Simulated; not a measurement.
# GaSb3: two normal modes frozen in, part 3 of 3

Aim: map the energy of GaSb₃ (Fm-3m, No. 225; 4 atoms in the cell) over two coordinates, and find its wells, ridges and stiffness.

DFT PBE+D3(BJ), scalar-relativistic, plane waves, PAW.

## (15) Point (0.000 Å, −0.272 Å)

Contents of input.yaml:

```yaml
crystal:
  lattice:
    - [0.0, 3.648127828, 3.648127828]
    - [3.648127828, 0.0, 3.648127828]
    - [3.648127828, 3.648127828, 0.0]
  atoms:
    - { symbol: Ga, position: [0.0372793955, -0.0372793955, -0.0372793955] }
    - { symbol: Sb, position: [0.2335166899, 0.2664833101, 0.2664833101] }
    - { symbol: Sb, position: [0.7335166899, 0.7664833101, 0.7664833101] }
    - { symbol: Sb, position: [0.5116194513, 0.4883805487, 0.4883805487] }
basis:
  ecutwfc: 420
kpoints:
  mp_grid: { grid: [10, 10, 10] }
hamiltonian:
  xc: pbe
  pseudopotentials: { kind: paw, paw: { folder: soft_1 } }
  dispersion: d3bj
scf:
  occupations: { method: gaussian, width: 0.15 }
output:
  forces: true
  stress: true
  eigenvalues: true
```

Launch:

```bash
dft run input.yaml --threads 2 --pin off --max-ram 4096MiB --backend cpu --events-out ev --progress --plain --runs-dir out
```

The log of the run, shortened:

```text
Warning: RAYON_NUM_THREADS=2 ignored (pool sized by the plan → 2); use --threads N
[...]
Pseudopotentials: kind: paw
Pseudopotential: Ga, paw, valence charge 13, recommended cutoff 420 eV (normal), <dir>
Pseudopotential: Sb, paw, valence charge 15, recommended cutoff 420 eV (normal), <dir>
Functional definition: PBE
[...]
Crystal: 4 atoms, lattice volume = 97.105 Å³
[...]
--- Forces (eV/Å), atoms counted from 1 ---
  atom   1  Ga     0.44369270    -0.00000000     0.00000000
  atom   2  Sb    -0.34141601    -0.00000000    -0.00000000
  atom   3  Sb    -0.34141601    -0.00000000     0.00000000
  atom   4  Sb     0.23912000     0.00000000     0.00000000
[...]
--- Stress (GPa, compression-positive) ---
        0.633937       0.000000       0.000000
        0.000000       2.025997       0.000000
        0.000000       0.000000       2.025997
  P = ⅓ Tr σ = 1.5620 GPa (15.620 kbar)
--- Band table (eV; the first three rows and the last of 102) ---
[...]
```

It took 33 s on 2 threads of Arm Neoverse N1, shared host; peak memory 0.5 GiB.

That is 119 meV from the zero.

## (16) Point (−0.090 Å, −0.272 Å)

Edit input.yaml of step 15 so:

```diff
@@ -7,4 +7,4 @@
     - { symbol: Ga, position: [0.0372793955, -0.0372793955, -0.0372793955] }
-    - { symbol: Sb, position: [0.2335166899, 0.2664833101, 0.2664833101] }
-    - { symbol: Sb, position: [0.7335166899, 0.7664833101, 0.7664833101] }
+    - { symbol: Sb, position: [0.245851784, 0.254148216, 0.254148216] }
+    - { symbol: Sb, position: [0.7211815958, 0.7788184042, 0.7788184042] }
     - { symbol: Sb, position: [0.5116194513, 0.4883805487, 0.4883805487] }
@@ -24 +24,5 @@
   eigenvalues: true
+  write_density: true
+  write_potential: true
+  elf: true
+  volumetric_format: npy
```

Launch:

```bash
dft run input.yaml --threads 2 --pin off --max-ram 4096MiB --backend cpu --events-out ev --progress --plain --runs-dir out
```

The log of the run:

```text
Warning: RAYON_NUM_THREADS=2 ignored (pool sized by the plan → 2); use --threads N
Engine: dft, aarch64-unknown-linux-gnu
Pseudopotentials: kind: paw
Pseudopotential: Ga, paw, valence charge 13, recommended cutoff 420 eV (normal), <dir>
Pseudopotential: Sb, paw, valence charge 15, recommended cutoff 420 eV (normal), <dir>
Functional definition: PBE
  parameter kappa = 0.804
  parameter beta = 0.06672455060314922
  exchange = pbe_x(kappa = kappa, mu = beta*pi^2/3)
  correlation = pbe_c(beta = beta)
Crystal: 4 atoms, lattice volume = 97.105 Å³
Basis set: ecut = 420 eV, 1917 PW (Γ), exchange–correlation on 72×72×72 points (8 copies of the dense FFT grid, shifted against one another)
Bands: 35, of which v1, the nominal top of the filled ones, is band 29 counted from 1 (28 counted from 0)
Symmetry: 4 space group operations
Space group: Imm2 (ITA 44), of the structure as read, at distance tolerance 4.6e-5 Å
k-points: 171 of 1000 (time reversal used)
Non-local potential: Ga, projectors of the file, l = 0: 2, l = 1: 2, l = 2: 3, l = 3: 1
Non-local potential: Sb, projectors of the file, l = 0: 2, l = 1: 2, l = 2: 2, l = 3: 1
PAW form: soft (Blöchl's): semilocal exchange-correlation on the pseudo side does not see the compensation charge
PAW one-centre angular grid: Ga, 590 points (default); XC on 64 Gauss nodes
PAW one-centre angular grid: Sb, 590 points (default); XC on 64 Gauss nodes
Initial density: superposition of atomic densities (chi_scale 0.1, normalization cell, long waves kept (reshape's long-wave potential 0.00 eV rms))
Initial wavefunctions: pseudopotential atomic-orbital guess
Functional: x = pbe(κ = 0.804, μ = 0.2195149727645171), c = pbe(β = 0.06672455060314922)
SCF iter   1: F=—  HF=-23237.885439 eV  |F-HF|=—  |Δ(HF+E_count)|=         —  Δρ=1.96e-2  dr2=6.16e-1  ethr=3.10e-3  ⟨swp⟩=7.9  Hψ=25803  notcnv=0
preconditioner: auto → Kerker (q_TF=auto, 2.504 Å⁻¹)  [metal: Δε(μ)=0.004 eV  Ē_g=21.793 eV  σ=0.150 eV  W_gap=0.02  n_scr=26 (ndim 8)  ℏωp=28.7 eV  f_vac=0.000  D(μ)=1.52/eV (n_scr^D=8)]
SCF iter   2: F=—  HF=-23237.766807 eV  |F-HF|=—  |Δ(HF+E_count)|=   1.19e-1  Δρ=1.12e-2  dr2=2.35e-1  ethr=1.06e-3  ⟨swp⟩=2.0  Hψ=7936  notcnv=0  defer=151
SCF iter   3: F=—  HF=-23237.703178 eV  |F-HF|=—  |Δ(HF+E_count)|=   6.36e-2  Δρ=4.24e-3  dr2=1.94e-2  ethr=4.06e-4  ⟨swp⟩=2.0  Hψ=9052  notcnv=0  defer=151
SCF iter   4: F=—  HF=-23237.686501 eV  |F-HF|=—  |Δ(HF+E_count)|=   1.67e-2  Δρ=1.08e-3  dr2=7.06e-4  ethr=3.35e-5  ⟨swp⟩=2.0  Hψ=8267  notcnv=0  defer=153
SCF iter   5: F=—  HF=-23237.686906 eV  |F-HF|=—  |Δ(HF+E_count)|=   4.05e-4  Δρ=2.52e-4  dr2=5.69e-5  ethr=1.22e-6  ⟨swp⟩=2.0  Hψ=10846  notcnv=0  defer=154
SCF iter   6: F=—  HF=-23237.686886 eV  |F-HF|=—  |Δ(HF+E_count)|=   2.00e-5  Δρ=7.53e-5  dr2=5.10e-6  ethr=9.80e-8  ⟨swp⟩=2.0  Hψ=10970  notcnv=0  defer=178
SCF iter   7: F=—  HF=-23237.686886 eV  |F-HF|=—  |Δ(HF+E_count)|=   3.41e-8  Δρ=3.02e-5  dr2=1.03e-6  ethr=8.79e-9  ⟨swp⟩=2.0  Hψ=10791  notcnv=0  defer=178
SCF iter   8: F=-23237.686886 eV  HF=-23237.686886 eV  |F-HF|=3.31e-8  |Δ(HF+E_count)|=   1.69e-8  Δρ=8.58e-6  dr2=9.85e-8  ethr=1.72e-10  ⟨swp⟩=11.9  Hψ=46318  notcnv=0
SCF 1 converged in 8 iterations: F = -23237.686886 eV  dr2 = 9.85e-8
SCF converged after 8 iterations
Free energy (F): -23237.686886 eV
Harris-Foulkes:  -23237.686886 eV  (|F-HF|=3.31e-8)
Internal energy: -23237.668713 eV  (E = F + TS)
E sigma→0 (E₀):  -23237.677800 eV
Entropy (-TS):   -0.018173 eV (-4.543 meV/atom)
Fermi energy:    11.892257 eV
--- Per-component energies (eV) ---
  E_band       = -430.294222
  E_kinetic    = 600.353282
  E_local      = -5510.448155  (includes V_loc(G=0)·N_el)
  E_nonlocal   = 1069.481050
  E_hartree    = 2600.019125
  E_xc         = -362.681370
  E_vxc        = -331.600306  (∫ρ·V_xc dr)
  E_paw        = -15611.368787  (= ΣΔE_a)
  E_vpaw       = -1458.114127  (= ΣTr[D̂ρ^β])
  E_aug_tail   = 0.000193  (compensation charges beyond the density's cutoff)
  E_ewald      = -6021.106164
  E_disp       = -1.917888  (pairwise vdW)
  E_smearing   = -0.018173  (= −TS)
  E_closure    = -0.000000  (closes the sum)
  Σ components = -23237.686886   (vs F -23237.686886, Δ=0.00e0)
--- Forces (eV/Å), atoms counted from 1 ---
  atom   1  Ga     0.43855467     0.00000000    -0.00000000
  atom   2  Sb    -0.03077678     0.00000000    -0.00000000
  atom   3  Sb    -0.66000653    -0.00000000     0.00000000
  atom   4  Sb     0.25220234     0.00000000    -0.00000000
  max |Σ_I F_I| component: 2.63e-5 eV/Å
--- Stress (GPa, compression-positive) ---
        0.844669       0.000000      -0.000000
        0.000000       2.273757      -0.574437
       -0.000000      -0.574437       2.273757
  P = ⅓ Tr σ = 1.7974 GPa (17.974 kbar)
--- Band table (eV; the first three rows and the last of 171) ---
  k-point 0: bands = ["-17.4555", "-17.4547", "-17.4376", "-17.4357", "-17.4278", "-17.3245", "-17.3174", "-17.3123", "-17.3091", "-17.3081", "-17.2831", "-17.2803", "-17.2780", "-17.2767", "-17.2682", "-2.9420", "-2.9376", "-2.9349", "-2.9235", "-2.9136", "-1.1155", "4.3156", "5.4422", "8.4278", "8.5868", "8.8880", "9.1447", "9.5269", "9.5374", "9.9800", "10.9390", "11.4264", "11.6229", "14.8975", "15.2839"]
  k-point 1: bands = ["-17.4584", "-17.4546", "-17.4372", "-17.4358", "-17.4263", "-17.3241", "-17.3146", "-17.3125", "-17.3077", "-17.3074", "-17.2843", "-17.2813", "-17.2782", "-17.2774", "-17.2687", "-2.9423", "-2.9377", "-2.9346", "-2.9236", "-2.9137", "-1.0323", "4.1682", "5.2018", "8.2142", "8.4870", "8.5060", "9.0253", "9.6522", "9.9881", "10.4002", "11.0011", "11.3084", "12.2853", "15.2518", "15.6291"]
  k-point 2: bands = ["-17.4631", "-17.4562", "-17.4391", "-17.4335", "-17.4232", "-17.3220", "-17.3119", "-17.3096", "-17.3052", "-17.3048", "-17.2871", "-17.2840", "-17.2800", "-17.2789", "-17.2695", "-2.9434", "-2.9377", "-2.9338", "-2.9238", "-2.9141", "-0.7834", "3.6507", "4.7561", "7.7846", "8.3155", "8.3642", "8.8276", "9.7370", "9.9497", "11.2985", "11.4620", "11.9231", "13.6299", "16.0100", "16.5313"]
  k-point 170: bands = ["-17.4716", "-17.4637", "-17.4384", "-17.4276", "-17.4179", "-17.3188", "-17.3118", "-17.3083", "-17.3014", "-17.2991", "-17.2955", "-17.2875", "-17.2821", "-17.2755", "-17.2667", "-2.9404", "-2.9386", "-2.9317", "-2.9217", "-2.9192", "1.3042", "2.1494", "2.3779", "4.6049", "8.4389", "8.7573", "9.5790", "10.1496", "12.5107", "13.1367", "14.1023", "14.3115", "15.2510", "16.1469", "16.5312"]
```

Run time: 69 s. Hardware: 2 threads of Arm Neoverse N1, shared host; peak memory 0.63 GiB.

The maps below are laid out on this run's own conventional cell (a, b, c = 5.159, 5.159, 7.296 Å).

Density in a lattice plane of the grid's cell (edges 5.16 and 7.30 Å, at 0.000 of the third edge), which holds Ga and Sb.

Values in e/Å³, 12 rows by 8 columns:
```
15.57  1.02  0.24  0.31  0.48  0.31  0.23  1.03
 0.37  0.24  0.28  1.73  8.52  1.72  0.28  0.24
 0.11  0.11  0.25  2.70 13.22  2.71  0.25  0.11
 0.23  0.18  0.18  0.46  1.14  0.46  0.18  0.17
 2.31  0.64  0.19  0.14  0.17  0.14  0.19  0.64
15.26  3.12  0.25  0.10  0.09  0.10  0.25  3.13
 5.37  1.14  0.26  0.22  0.29  0.22  0.26  1.13
 0.33  0.25  0.25  0.95  4.19  0.94  0.25  0.25
 0.09  0.10  0.25  3.21 15.59  3.21  0.25  0.10
 0.10  0.10  0.18  0.76  3.10  0.76  0.18  0.10
 0.47  0.25  0.13  0.19  0.27  0.19  0.13  0.25
22.89  1.21  0.17  0.12  0.15  0.12  0.17  1.22
```
Columns run along the first of these edges and rows up along the second, over one cell in 8 and 12 even steps from the bottom left corner. Atoms in the plane (fractional): Ga at (0.00, 0.96), Sb at (0.50, 0.25), Sb at (0.50, 0.78), Sb at (0.00, 0.49).

ELF in the same plane.

Ten even steps from '0' (0.03) to '9' (0.50):
```
2036777777777630
1256998767899652
5557996323699755
4457984000489754
2235984000489532
5445897434798544
8887799888997788
6789768999867987
1268854444458862
1048853222358840
0158976666679851
4579998888899975
7789997646799987
6667985101589766
2236884010488632
2235886202688532
6555798767897555
6666678888876666
3466545666545664
0046644444446640
```
Columns run along the first of these edges and rows up along the second, over one cell in 16 and 20 even steps from the bottom left corner. Atoms in the plane (fractional): Ga at (0.00, 0.96), Sb at (0.50, 0.25), Sb at (0.50, 0.78), Sb at (0.00, 0.49).

Both are smooth fields of the valence electrons: close to the nuclei they are not physical.

Maxima of ELF outside the ion cores: 0.52 on the Sb–Sb line, 1.4 Å from Sb; 0.51 on the Sb–Ga line, 1.3 Å from Sb; 0.50 beside Sb, off the lines to its neighbours, 1.3 Å from Sb.

Energy on the map's scale: 147 meV.

## (17) Variant: ecutwfc 400 eV

Edit input.yaml of step 16 so:

```diff
@@ -11,3 +11,3 @@
 basis:
-  ecutwfc: 420
+  ecutwfc: "400 eV"
 kpoints:
@@ -22,7 +22,3 @@
   forces: true
+  eigenvalues: true
   stress: true
-  eigenvalues: true
-  write_density: true
-  write_potential: true
-  elf: true
-  volumetric_format: npy
```

Launch:

```bash
dft run input.yaml --threads 2 --pin off --max-ram 4096MiB --backend cpu --events-out ev --progress --plain --runs-dir out
```

The log of the run, shortened:

```text
Warning: basis.ecutwfc = 400 eV is below the records' recommended 420 eV, and the density's cutoff is lower with it unless basis.ecutrho_ratio is high enough to keep the records' density cutoff: compare with a run at a higher cutoff
Warning: RAYON_NUM_THREADS=2 ignored (pool sized by the plan → 2); use --threads N
[...]
Pseudopotentials: kind: paw
Pseudopotential: Ga, paw, valence charge 13, recommended cutoff 420 eV (normal), <dir>
Pseudopotential: Sb, paw, valence charge 15, recommended cutoff 420 eV (normal), <dir>
Functional definition: PBE
[...]
E sigma→0 (E₀):  -23237.676756 eV
Entropy (-TS):   -0.018172 eV (-4.543 meV/atom)
Fermi energy:    11.892372 eV
[...]
--- Forces (eV/Å), atoms counted from 1 ---
  atom   1  Ga     0.43862776     0.00000000     0.00000000
  atom   2  Sb    -0.03082820     0.00000000    -0.00000000
  atom   3  Sb    -0.66011714    -0.00000000     0.00000000
  atom   4  Sb     0.25229278     0.00000000    -0.00000000
[...]
--- Stress (GPa, compression-positive) ---
        0.845552       0.000000      -0.000000
        0.000000       2.275101      -0.574484
       -0.000000      -0.574484       2.275101
  P = ⅓ Tr σ = 1.7986 GPa (17.986 kbar)
--- Band table (eV; the first three rows and the last of 171) ---
[...]
```

It took 49 s on 2 threads of Arm Neoverse N1, shared host; peak memory 0.61 GiB.

| run | ending | energy change | pressure (GPa) | gap (eV) | force (eV/Å) | cycles | time |
| --- | --- | --- | --- | --- | --- | --- | --- |
| step 16 | converged | 0 | 1.8 | 0.00 | 0.66 | 8 | 69 s |
| variant | converged | +0.3 meV/atom | 1.8 | 0.00 | 0.66 | 8 | 49 s |

Changing the cutoff hardly moves the energy: +0.3 meV/atom.

## (18) All points together

16 points were computed, 33 more follow by symmetry. Energies in meV, from the relaxed high-symmetry cell:

| amplitude of mode 7 (87 cm⁻¹), largest displacement (Å) ↓, amplitude of mode 4 (85 cm⁻¹), largest displacement (Å) → | −0.135 | −0.090 | −0.045 | 0.000 | 0.045 | 0.090 | 0.135 |
| --- | --- | --- | --- | --- | --- | --- | --- |
| 0.408 | 318 | 284 | 265 | 259 | 265 | 284 | 318 |
| 0.272 | 183 | 147 | 126 | 119 | 126 | 147 | 183 |
| 0.136 | 95 | 59 | 39 | 32 | 39 | 59 | 95 |
| 0.000 | 63 | 27 | 7 | 0 | 7 | 27 | 63 |
| −0.136 | 95 | 59 | 39 | 32 | 39 | 59 | 95 |
| −0.272 | 183 | 147 | 126 | 119 | 126 | 147 | 183 |
| −0.408 | 318 | 284 | 265 | 259 | 265 | 284 | 318 |

On the same grid, largest force on an atom (eV/Å):

```
amplitude of mode 7 (87 cm⁻¹), largest displacement (Å) ↓, amplitude of mode 4 (85 cm⁻¹), largest displacement (Å) →  −0.135  −0.090  −0.045  0.000  0.045  0.090  0.135
                                                                                                               0.408    0.94    0.78    0.63   0.62   0.63   0.78   0.94
                                                                                                               0.272    0.84    0.66    0.49   0.44   0.49   0.66   0.84
                                                                                                               0.136    0.68    0.50    0.34   0.25   0.34   0.50   0.68
                                                                                                               0.000    0.49    0.31    0.15   0.00   0.15   0.31   0.49
                                                                                                              −0.136    0.68    0.50    0.34   0.25   0.34   0.50   0.68
                                                                                                              −0.272    0.84    0.66    0.49   0.44   0.49   0.66   0.84
                                                                                                              −0.408    0.94    0.78    0.63   0.62   0.63   0.78   0.94
```

The pressure (GPa) at each point:

| amplitude of mode 7 (87 cm⁻¹), largest displacement (Å) ↓, amplitude of mode 4 (85 cm⁻¹), largest displacement (Å) → | −0.135 | −0.090 | −0.045 | 0.000 | 0.045 | 0.090 | 0.135 |
| --- | --- | --- | --- | --- | --- | --- | --- |
| 0.408 | 3.81 | 3.52 | 3.34 | 3.29 | 3.34 | 3.52 | 3.81 |
| 0.272 | 2.10 | 1.80 | 1.62 | 1.56 | 1.62 | 1.80 | 2.10 |
| 0.136 | 0.98 | 0.66 | 0.48 | 0.42 | 0.48 | 0.66 | 0.98 |
| 0.000 | 0.60 | 0.27 | 0.08 | 0.02 | 0.08 | 0.27 | 0.60 |
| −0.136 | 0.98 | 0.66 | 0.48 | 0.42 | 0.48 | 0.66 | 0.98 |
| −0.272 | 2.10 | 1.80 | 1.62 | 1.56 | 1.62 | 1.80 | 2.10 |
| −0.408 | 3.81 | 3.52 | 3.34 | 3.29 | 3.34 | 3.52 | 3.81 |

## (19) Outcome

The summary covers parts 1 to 3. Changes of volume or cell count from the first structure of part 1.

| quantity | value |
| --- | --- |
| relaxed cell (conventional) | a = 7.296 Å, b = 7.296 Å, c = 7.296 Å, α = 90.00°, β = 90.00°, γ = 90.00° |
| space group (0.01 Å) | Fm-3m (No. 225) |
| volume | 24.28 Å³/atom |
| lowest point | (0.000 Å, 0.000 Å), 0 meV |
| highest computed point | (−0.135 Å, −0.408 Å), 318 meV above the lowest |
| modes | 12 from 0 to 92 cm⁻¹ |
| largest force on an atom (eV/Å) | 0.00 at (0.000 Å, 0.000 Å) to 0.94 at (−0.135 Å, −0.408 Å); 0.00 at the lowest point |
| pressure (GPa) | 0.02 at (0.000 Å, 0.000 Å) to 3.81 at (−0.135 Å, −0.408 Å); 0.02 at the lowest point |
| time for all points | 12 min on 2 threads, shared host |
| step 8, run with mixing.algorithm msr1, mixing.beta 0.7 (against step 7) | 0.0 meV/atom |
| step 11, run with ecutwfc 500 eV, xc_grid 3, mp_grid.grid [15, 15, 15] (against step 10) | +5.7 meV/atom |
| step 17, run with ecutwfc 400 eV (against step 16) | +0.3 meV/atom |

The relaxed volume is 6.5 % smaller than at the start. No mode of this cell is imaginary beyond 10 cm⁻¹; other wave vectors were not probed. The lowest computed point is at (0.000 Å, 0.000 Å), which is the relaxed high-symmetry cell itself. The grid shows no well of another kind. The highest computed point, (−0.135 Å, −0.408 Å), lies 318 meV above the lowest. Round the minimum the two coordinates are nearly uncoupled. A rigid map gives upper bounds: relaxing the other coordinates can only lower a point. Spin-orbit coupling is left out for Sb.
